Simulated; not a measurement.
**The series with 55 electrons, Cs to Lr⁴⁸⁺**

The task here is to estimate one member of a computed series from the others.

The numbers are computed with a radial shooting solver on a logarithmic mesh, Libxc functionals (Dirac Kohn-Sham, PBEsol, spin-unpolarised, spherical densities, point nucleus; open shells fill j = l - 1/2 first), except any that are marked as measured or tabulated.

### The atom as given

- electrons: 55
- ions: Cs, Eu⁸⁺, Lu¹⁶⁺, Au²⁴⁺, Fr³²⁺, Am⁴⁰⁺, Lr⁴⁸⁺
- configuration: NIST ground configuration of each

The first run:

The run's settings:

```text
Z 55
configuration [Xe] 6s1
relativity Dirac
functional pbe_sol,pbe_sol
spin unpolarised
j_filling energy
nucleus point
c 137.035999084
```

Steps of the session up to this table: Cs, [Xe] 6s1; Eu⁸⁺, [Kr] 4d10 4f5 5s2 5p2; Lu¹⁶⁺, [Kr] 4d10 4f9; Au²⁴⁺, [Kr] 4d10 4f9; Fr³²⁺, [Kr] 4d10 4f9; Am⁴⁰⁺, [Kr] 4d10 4f9; Lr⁴⁸⁺, [Kr] 4d10 4f9.

One table of the session follows, with a row left open; its other results are not shown here.

```
  ion  E (hartree)  ε(4s1/2) (eV)  ε(4p1/2) (eV)  ε(4p3/2) (eV)  ε(4d3/2) (eV)
   Cs            ?              ?              ?              ?              ?
 Eu⁸⁺  -10831.5817        -469.04        -401.11        -371.56        -259.43
Lu¹⁶⁺  -14486.3564        -843.56        -754.96        -698.45        -551.93
Au²⁴⁺  -18793.3891        -1394.1        -1281.6        -1177.5        -993.23
Fr³²⁺  -23807.4615        -2097.9        -1958.8        -1777.7        -1554.2
Am⁴⁰⁺  -29613.2313        -2969.2        -2800.1        -2498.5        -2234.5
Lr⁴⁸⁺  -36337.2892        -4032.4        -3828.7        -3341.6        -3035.7
```

**Question.** Estimate the row for Cs.

The run gave: E (hartree): -7787.1475; ε(4s1/2) (eV): -219.77; ε(4p1/2) (eV): -170.07; ε(4p3/2) (eV): -156.27; ε(4d3/2) (eV): -75.469. In the column «E (hartree)» it is the highest.

From Cs to Lr⁴⁸⁺ the 4d5/2 level deepens by a factor 40.3 and shrinks by a factor 2.92. The order of these tabulated levels, which need not hold every outer shell, does not change along the series.

Run times: 7 timed runs behind this needed 0.17 to 0.21 s of wall time each (median 0.18 s), on one thread (processor not recorded).
